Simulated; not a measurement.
# InH3+ (doublet): CAM-B3LYP, wB97M-V over a scan of the distance In1–H3, def2-SVP

Aim: run InH3+ (doublet) with these functionals over a scan of the distance In1–H3, and hold them against the top wave-function level at the same points.

Method: def2-SVP, all electrons in the functionals; program: unnamed code, Gaussian basis.

To be run: CAM-B3LYP, wB97M-V, at 1.318 Å; 1.473 Å; 1.669 Å; 1.815 Å; 2.011 Å; 2.342 Å; 2.667 Å; 3.016 Å; 3.685 Å; 4.482 Å; 5.757 Å.

39 further runs of the same task are left out: 21 for a known fault of the program, 15 that didn't finish, 3 set aside as unsound or not needed.

## (1) The geometry

The geometry derives from a PBE0/def2-TZVP stationary point (not a proven minimum). One bond is set to the value named and the two fragments are kept rigid. No spin-orbit coupling is included. Elements past krypton take def2 core potentials.

4 atoms, charge 1, spin multiplicity 2.

Atoms are counted from 1 here; the program's logs count them from 0.

Bond lengths: In1–H3 1.669 Å, In1–H4 1.668 Å. Angles: H3–In1–H4 174.7°.

No dispersion term is added; wB97M-V holds VV10 nonlocal correlation.

The geometry shown and the zero of energy belong to the point 1.669 Å. The yardstick, FCI, and other wave-function levels (R restricted, U unrestricted, valence and pair active spaces) come from earlier runs.

## (2) CAM-B3LYP, 1.318 Å

in.yaml

```yaml
crystal:
  periodic: [false, false, false]
  atoms:
    - {symbol: In, position_ang: [0.000000, -0.019015, -0.002437]}
    - {symbol: H, position_ang: [0.000000, 2.332824, -0.071425]}
    - {symbol: H, position_ang: [0.000000, -0.118151, -1.316703]}
    - {symbol: H, position_ang: [0.000000, -0.048561, 1.665685]}
basis:
  gaussian: {orbitals: def2-SVP}
total_charge: 1
magnetization: {spin_polarized: true, initial_magnetization: 1}
hamiltonian: {xc: {name: CAM-B3LYP}}
```

Command:

```sh
$ dft run in.yaml --threads 1 --pin off --events-out ev --progress --plain --max-ram 2393MiB
```

Output (excerpt; [...] marks lines left out):

```text
Functional definition: CAM-B3LYP
  name "CAM-B3LYP"
  cite "Yanai, Tew & Handy, Chem. Phys. Lett. 393, 51 (2004) doi:10.1016/j.cplett.2004.06.011"
  cite "Iikura, Tsuneda, Yanai & Hirao, J. Chem. Phys. 115, 3540 (2001) doi:10.1063/1.1383587"
  cite "Becke, Phys. Rev. A 38, 3098 (1988) doi:10.1103/PhysRevA.38.3098"
  cite "Lee, Yang & Parr, Phys. Rev. B 37, 785 (1988) doi:10.1103/PhysRevB.37.785"
  cite "Vosko, Wilk & Nusair, Can. J. Phys. 58, 1200 (1980) doi:10.1139/p80-159"
[...]
  # Exact exchange under (alpha + beta erf(omega r))/r, Becke's under what is left of 1/r.
[...]
492 factors; integrals over basis functions are off by at most 6.8e-4 eV
159 factors; integrals over basis functions are off by at most 1.3e-5 eV
[...]
mean field -5209.43961588 eV, -191.4433747985 hartree, gradient 8.3e-5 eV, S^2 0.751636; 0 other end points of the search recorded, 0 dependent functions left out
reference -5209.43972492 eV, -191.4433788058 hartree; 12, 11 occupied and 29, 30 virtual orbitals, 492 factors
Total energy: -5209.43972492 eV, -191.4433788058 hartree
```

Wall time 1.7 s (1 thread of Intel Xeon 6975P-C, shared host).

From the report: ⟨S²⟩ of the determinant 0.752 (pure doublet: 0.75).

## (3) CAM-B3LYP, 1.473 Å

in.yaml

```yaml
crystal:
  periodic: [false, false, false]
  atoms:
    - {symbol: In, position_ang: [0.000000, -0.018916, -0.001115]}
    - {symbol: H, position_ang: [0.000000, 2.332923, -0.070103]}
    - {symbol: H, position_ang: [0.000000, -0.129710, -1.469942]}
    - {symbol: H, position_ang: [0.000000, -0.048462, 1.667007]}
basis:
  gaussian: {orbitals: def2-SVP}
total_charge: 1
magnetization: {spin_polarized: true, initial_magnetization: 1}
hamiltonian: {xc: {name: CAM-B3LYP}}
```

Same command.

Output (excerpt; [...] marks lines left out):

```text
Functional definition: CAM-B3LYP
  name "CAM-B3LYP"
  cite "Yanai, Tew & Handy, Chem. Phys. Lett. 393, 51 (2004) doi:10.1016/j.cplett.2004.06.011"
  cite "Iikura, Tsuneda, Yanai & Hirao, J. Chem. Phys. 115, 3540 (2001) doi:10.1063/1.1383587"
  cite "Becke, Phys. Rev. A 38, 3098 (1988) doi:10.1103/PhysRevA.38.3098"
  cite "Lee, Yang & Parr, Phys. Rev. B 37, 785 (1988) doi:10.1103/PhysRevB.37.785"
[...]
492 factors; integrals over basis functions are off by at most 6.8e-4 eV
159 factors; integrals over basis functions are off by at most 1.0e-5 eV
[...]
mean field -5210.58095824 eV, -191.4853183569 hartree, gradient 8.4e-5 eV, S^2 0.751673; 0 other end points of the search recorded, 0 dependent functions left out
reference -5210.58106765 eV, -191.4853223773 hartree; 12, 11 occupied and 29, 30 virtual orbitals, 492 factors
Total energy: -5210.58106765 eV, -191.4853223773 hartree
```

Run time: 1 s. Hardware: 1 thread of Intel Xeon 6975P-C, shared host.

From the report: ⟨S²⟩ of the determinant 0.752 (pure doublet: 0.75).

## (4) CAM-B3LYP, 1.669 Å

in.yaml

```yaml
crystal:
  periodic: [false, false, false]
  atoms:
    - {symbol: In, position_ang: [0.000000, -0.018790, 0.000553]}
    - {symbol: H, position_ang: [0.000000, 2.333049, -0.068435]}
    - {symbol: H, position_ang: [0.000000, -0.144290, -1.663229]}
    - {symbol: H, position_ang: [0.000000, -0.048336, 1.668675]}
basis:
  gaussian: {orbitals: def2-SVP}
total_charge: 1
magnetization: {spin_polarized: true, initial_magnetization: 1}
hamiltonian: {xc: {name: CAM-B3LYP}}
```

Launched as before.

Output (excerpt; [...] marks lines left out):

```text
Functional definition: CAM-B3LYP
  name "CAM-B3LYP"
  cite "Yanai, Tew & Handy, Chem. Phys. Lett. 393, 51 (2004) doi:10.1016/j.cplett.2004.06.011"
  cite "Iikura, Tsuneda, Yanai & Hirao, J. Chem. Phys. 115, 3540 (2001) doi:10.1063/1.1383587"
  cite "Becke, Phys. Rev. A 38, 3098 (1988) doi:10.1103/PhysRevA.38.3098"
  cite "Lee, Yang & Parr, Phys. Rev. B 37, 785 (1988) doi:10.1103/PhysRevB.37.785"
[...]
492 factors; integrals over basis functions are off by at most 6.8e-4 eV
159 factors; integrals over basis functions are off by at most 1.1e-5 eV
[...]
mean field -5210.95572495 eV, -191.4990907791 hartree, gradient 2.2e-5 eV, S^2 0.751809; 0 other end points of the search recorded, 0 dependent functions left out
reference -5210.95583452 eV, -191.4990948061 hartree; 12, 11 occupied and 29, 30 virtual orbitals, 492 factors
Total energy: -5210.95583452 eV, -191.4990948061 hartree
```

It took 0.95 s on 1 thread of Intel Xeon 6975P-C, shared host.

From the report: ⟨S²⟩ of the determinant 0.752 (pure doublet: 0.75).

## (5) CAM-B3LYP, 1.815 Å

in.yaml

```yaml
crystal:
  periodic: [false, false, false]
  atoms:
    - {symbol: In, position_ang: [0.000000, -0.018696, 0.001802]}
    - {symbol: H, position_ang: [0.000000, 2.333143, -0.067186]}
    - {symbol: H, position_ang: [0.000000, -0.155214, -1.808056]}
    - {symbol: H, position_ang: [0.000000, -0.048242, 1.669924]}
basis:
  gaussian: {orbitals: def2-SVP}
total_charge: 1
magnetization: {spin_polarized: true, initial_magnetization: 1}
hamiltonian: {xc: {name: CAM-B3LYP}}
```

Launched as before.

Output (excerpt; [...] marks lines left out):

```text
Functional definition: CAM-B3LYP
  name "CAM-B3LYP"
  cite "Yanai, Tew & Handy, Chem. Phys. Lett. 393, 51 (2004) doi:10.1016/j.cplett.2004.06.011"
  cite "Iikura, Tsuneda, Yanai & Hirao, J. Chem. Phys. 115, 3540 (2001) doi:10.1063/1.1383587"
  cite "Becke, Phys. Rev. A 38, 3098 (1988) doi:10.1103/PhysRevA.38.3098"
  cite "Lee, Yang & Parr, Phys. Rev. B 37, 785 (1988) doi:10.1103/PhysRevB.37.785"
[...]
492 factors; integrals over basis functions are off by at most 6.8e-4 eV
159 factors; integrals over basis functions are off by at most 1.1e-5 eV
[...]
mean field -5210.83255497 eV, -191.4945643659 hartree, gradient 2.1e-5 eV, S^2 0.752062; 0 other end points of the search recorded, 0 dependent functions left out
reference -5210.83266533 eV, -191.4945684215 hartree; 12, 11 occupied and 29, 30 virtual orbitals, 492 factors
Total energy: -5210.83266533 eV, -191.4945684215 hartree
```

Run time: 1.1 s. Hardware: 1 thread of Intel Xeon 6975P-C, shared host.

From the report: ⟨S²⟩ of the determinant 0.752 (pure doublet: 0.75).

From 1.669 Å: +0.123 eV.

## (6) CAM-B3LYP, 2.011 Å

in.yaml

```yaml
crystal:
  periodic: [false, false, false]
  atoms:
    - {symbol: In, position_ang: [0.000000, -0.018570, 0.003474]}
    - {symbol: H, position_ang: [0.000000, 2.333269, -0.065514]}
    - {symbol: H, position_ang: [0.000000, -0.169831, -2.001829]}
    - {symbol: H, position_ang: [0.000000, -0.048116, 1.671596]}
basis:
  gaussian: {orbitals: def2-SVP}
total_charge: 1
magnetization: {spin_polarized: true, initial_magnetization: 1}
hamiltonian: {xc: {name: CAM-B3LYP}}
```

Same command.

Output (excerpt; [...] marks lines left out):

```text
Functional definition: CAM-B3LYP
  name "CAM-B3LYP"
  cite "Yanai, Tew & Handy, Chem. Phys. Lett. 393, 51 (2004) doi:10.1016/j.cplett.2004.06.011"
  cite "Iikura, Tsuneda, Yanai & Hirao, J. Chem. Phys. 115, 3540 (2001) doi:10.1063/1.1383587"
  cite "Becke, Phys. Rev. A 38, 3098 (1988) doi:10.1103/PhysRevA.38.3098"
  cite "Lee, Yang & Parr, Phys. Rev. B 37, 785 (1988) doi:10.1103/PhysRevB.37.785"
[...]
492 factors; integrals over basis functions are off by at most 6.8e-4 eV
159 factors; integrals over basis functions are off by at most 1.1e-5 eV
[...]
mean field -5210.40750274 eV, -191.4789439845 hartree, gradient 5.8e-5 eV, S^2 0.753349; 0 other end points of the search recorded, 0 dependent functions left out
reference -5210.40761418 eV, -191.4789480801 hartree; 12, 11 occupied and 29, 30 virtual orbitals, 492 factors
Total energy: -5210.40761418 eV, -191.4789480801 hartree
```

It took 1.1 s on 1 thread of Intel Xeon 6975P-C, shared host.

From the report: ⟨S²⟩ of the determinant 0.753 (pure doublet: 0.75).

From 1.669 Å: +0.548 eV.

## (7) CAM-B3LYP, 2.342 Å

in.yaml

```yaml
crystal:
  periodic: [false, false, false]
  atoms:
    - {symbol: In, position_ang: [0.000000, -0.018357, 0.006297]}
    - {symbol: H, position_ang: [0.000000, 2.333482, -0.062691]}
    - {symbol: H, position_ang: [0.000000, -0.194515, -2.329068]}
    - {symbol: H, position_ang: [0.000000, -0.047903, 1.674419]}
basis:
  gaussian: {orbitals: def2-SVP}
total_charge: 1
magnetization: {spin_polarized: true, initial_magnetization: 1}
hamiltonian: {xc: {name: CAM-B3LYP}}
```

The command is unchanged.

Output (excerpt; [...] marks lines left out):

```text
Functional definition: CAM-B3LYP
  name "CAM-B3LYP"
  cite "Yanai, Tew & Handy, Chem. Phys. Lett. 393, 51 (2004) doi:10.1016/j.cplett.2004.06.011"
  cite "Iikura, Tsuneda, Yanai & Hirao, J. Chem. Phys. 115, 3540 (2001) doi:10.1063/1.1383587"
  cite "Becke, Phys. Rev. A 38, 3098 (1988) doi:10.1103/PhysRevA.38.3098"
  cite "Lee, Yang & Parr, Phys. Rev. B 37, 785 (1988) doi:10.1103/PhysRevB.37.785"
[...]
492 factors; integrals over basis functions are off by at most 6.8e-4 eV
159 factors; integrals over basis functions are off by at most 1.5e-5 eV
[...]
mean field -5209.48197112 eV, -191.4449313251 hartree, gradient 1.4e-5 eV, S^2 0.844823; 2 other end points of the search recorded, 0 dependent functions left out
reference -5209.48208457 eV, -191.4449354943 hartree; 12, 11 occupied and 29, 30 virtual orbitals, 492 factors
Total energy: -5209.48208457 eV, -191.4449354943 hartree
```

Wall time 1.5 s (1 thread of Intel Xeon 6975P-C, shared host).

From the report: ⟨S²⟩ of the determinant 0.845 (pure doublet: 0.75).

From 1.669 Å: +1.474 eV.

## (8) CAM-B3LYP, 2.667 Å

in.yaml

```yaml
crystal:
  periodic: [false, false, false]
  atoms:
    - {symbol: In, position_ang: [0.000000, -0.018148, 0.009069]}
    - {symbol: H, position_ang: [0.000000, 2.333691, -0.059919]}
    - {symbol: H, position_ang: [0.000000, -0.218751, -2.650376]}
    - {symbol: H, position_ang: [0.000000, -0.047694, 1.677191]}
basis:
  gaussian: {orbitals: def2-SVP}
total_charge: 1
magnetization: {spin_polarized: true, initial_magnetization: 1}
hamiltonian: {xc: {name: CAM-B3LYP}}
```

Launched as before.

Output (excerpt; [...] marks lines left out):

```text
Functional definition: CAM-B3LYP
  name "CAM-B3LYP"
  cite "Yanai, Tew & Handy, Chem. Phys. Lett. 393, 51 (2004) doi:10.1016/j.cplett.2004.06.011"
  cite "Iikura, Tsuneda, Yanai & Hirao, J. Chem. Phys. 115, 3540 (2001) doi:10.1063/1.1383587"
  cite "Becke, Phys. Rev. A 38, 3098 (1988) doi:10.1103/PhysRevA.38.3098"
  cite "Lee, Yang & Parr, Phys. Rev. B 37, 785 (1988) doi:10.1103/PhysRevB.37.785"
[...]
492 factors; integrals over basis functions are off by at most 6.8e-4 eV
159 factors; integrals over basis functions are off by at most 1.8e-5 eV
[...]
mean field -5208.83311141 eV, -191.4210861704 hartree, gradient 4.2e-5 eV, S^2 1.174143; 4 other end points of the search recorded, 0 dependent functions left out
reference -5208.83322629 eV, -191.4210903923 hartree; 12, 11 occupied and 29, 30 virtual orbitals, 492 factors
Total energy: -5208.83322629 eV, -191.4210903923 hartree
```

Wall time 2.3 s (1 thread of Intel Xeon 6975P-C, shared host).

From the report: ⟨S²⟩ of the determinant 1.174 (pure doublet: 0.75).

From 1.669 Å: +2.123 eV.

## (9) CAM-B3LYP, 3.016 Å

in.yaml

```yaml
crystal:
  periodic: [false, false, false]
  atoms:
    - {symbol: In, position_ang: [0.000000, -0.017923, 0.012046]}
    - {symbol: H, position_ang: [0.000000, 2.333916, -0.056942]}
    - {symbol: H, position_ang: [0.000000, -0.244777, -2.995410]}
    - {symbol: H, position_ang: [0.000000, -0.047469, 1.680168]}
basis:
  gaussian: {orbitals: def2-SVP}
total_charge: 1
magnetization: {spin_polarized: true, initial_magnetization: 1}
hamiltonian: {xc: {name: CAM-B3LYP}}
```

The command is unchanged.

Output (excerpt; [...] marks lines left out):

```text
Functional definition: CAM-B3LYP
  name "CAM-B3LYP"
  cite "Yanai, Tew & Handy, Chem. Phys. Lett. 393, 51 (2004) doi:10.1016/j.cplett.2004.06.011"
  cite "Iikura, Tsuneda, Yanai & Hirao, J. Chem. Phys. 115, 3540 (2001) doi:10.1063/1.1383587"
  cite "Becke, Phys. Rev. A 38, 3098 (1988) doi:10.1103/PhysRevA.38.3098"
  cite "Lee, Yang & Parr, Phys. Rev. B 37, 785 (1988) doi:10.1103/PhysRevB.37.785"
[...]
492 factors; integrals over basis functions are off by at most 6.8e-4 eV
159 factors; integrals over basis functions are off by at most 2.3e-5 eV
[...]
mean field -5208.48601576 eV, -191.4083306404 hartree, gradient 2.7e-5 eV, S^2 1.371950; 6 other end points of the search recorded, 0 dependent functions left out
reference -5208.48613394 eV, -191.4083349837 hartree; 12, 11 occupied and 29, 30 virtual orbitals, 492 factors
Total energy: -5208.48613394 eV, -191.4083349837 hartree
```

Run time: 2.9 s. Hardware: 1 thread of Intel Xeon 6975P-C, shared host.

From the report: ⟨S²⟩ of the determinant 1.372 (pure doublet: 0.75). The determinant is far from a pure spin state, so its energy mixes those of several spin states (harmless only where they are near-degenerate, as at dissociation).

From 1.669 Å: +2.470 eV.

## (10) CAM-B3LYP, 3.685 Å

in.yaml

```yaml
crystal:
  periodic: [false, false, false]
  atoms:
    - {symbol: In, position_ang: [0.000000, -0.017493, 0.017752]}
    - {symbol: H, position_ang: [0.000000, 2.334346, -0.051236]}
    - {symbol: H, position_ang: [0.000000, -0.294667, -3.656809]}
    - {symbol: H, position_ang: [0.000000, -0.047039, 1.685874]}
basis:
  gaussian: {orbitals: def2-SVP}
total_charge: 1
magnetization: {spin_polarized: true, initial_magnetization: 1}
hamiltonian: {xc: {name: CAM-B3LYP}}
```

Same command.

Output (excerpt; [...] marks lines left out):

```text
Functional definition: CAM-B3LYP
  name "CAM-B3LYP"
  cite "Yanai, Tew & Handy, Chem. Phys. Lett. 393, 51 (2004) doi:10.1016/j.cplett.2004.06.011"
  cite "Iikura, Tsuneda, Yanai & Hirao, J. Chem. Phys. 115, 3540 (2001) doi:10.1063/1.1383587"
  cite "Becke, Phys. Rev. A 38, 3098 (1988) doi:10.1103/PhysRevA.38.3098"
  cite "Lee, Yang & Parr, Phys. Rev. B 37, 785 (1988) doi:10.1103/PhysRevB.37.785"
[...]
492 factors; integrals over basis functions are off by at most 6.8e-4 eV
160 factors; integrals over basis functions are off by at most 5.5e-5 eV
[...]
mean field -5208.24408212 eV, -191.3994397433 hartree, gradient 1.3e-5 eV, S^2 1.499268; 6 other end points of the search recorded, 0 dependent functions left out
reference -5208.24420710 eV, -191.3994443361 hartree; 12, 11 occupied and 29, 30 virtual orbitals, 492 factors
Total energy: -5208.24420710 eV, -191.3994443361 hartree
```

Wall time 2.9 s (1 thread of Intel Xeon 6975P-C, shared host).

From the report: ⟨S²⟩ of the determinant 1.499 (pure doublet: 0.75). The determinant is far from a pure spin state, so its energy mixes those of several spin states (harmless only where they are near-degenerate, as at dissociation).

From 1.669 Å: +2.712 eV.

(Continued in part 2 of 3.)
